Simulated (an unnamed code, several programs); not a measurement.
SrGa₂Te₄ (I422) from a database structure, relaxed with r2SCAN in the unnamed code (plane waves, PAW): space group I422 (No. 97), tetragonal; conventional cell a = 8.347 Å, c = 6.736 Å, 33.52 Å³ an atom. Around Sr lie 8 Te at 3.52 Å; around Ga lie 4 Te at 2.64 Å; around Te lie 2 Ga at 2.64 Å and 2 Sr at 3.52 Å. The cell was then scaled with its shape and fractional coordinates held, which makes it stiffer than a relaxed compression. Spin-unpolarised throughout; all numbers are computed.

```csv
V (Å³/atom),E (meV/atom)
31.506,18.00
33.517,0.00
34.522,3.88
35.528,14.63
```

Task: Pass a cubic E = c₀ + c₁u + c₂u² + c₃u³, with u = V − 33.768 Å³, through these points.

Result: c₀ = 0.26, c₁ = +2.006, c₂ = 3.874, c₃ = -0.2123 (meV and Å³).

Task: Where is the minimum, and what bulk modulus follows?

Result: dE/du = 0 at u = -0.254, so V₀ = 33.51 Å³. B = V₀ d²E/dV² = 33.51 × (2c₂ + 6c₃u) = 33.51 × 8.072 = 271 meV/Å³, and 1 meV/Å³ is 0.16022 GPa: 43 GPa. A third-order Birch-Murnaghan fit to all five points gives 33.51 Å³ and 43 GPa.

Task: Predict the energy and the pressure at the withheld volume, 32.511 Å³.

Result: With u = -1.257: E ≈ 4.28 meV and P = −dE/dV ≈ +1.40 GPa. The run gives 4.22 meV and, from its stress, +1.39 GPa.

Time and hardware: 5 of the runs behind this (r2SCAN single point; inputs of 7 atoms) took 18 to 20 s of wall time each (median 18 s), on 2 threads of Arm Neoverse V2. Launch command: `dft run input.yaml --threads 2 --pin off --max-ram 3686MiB --backend cpu --events-out ev --progress --plain --runs-dir out`. The hosts were shared, so the times are rough. The unnamed code was a development build.
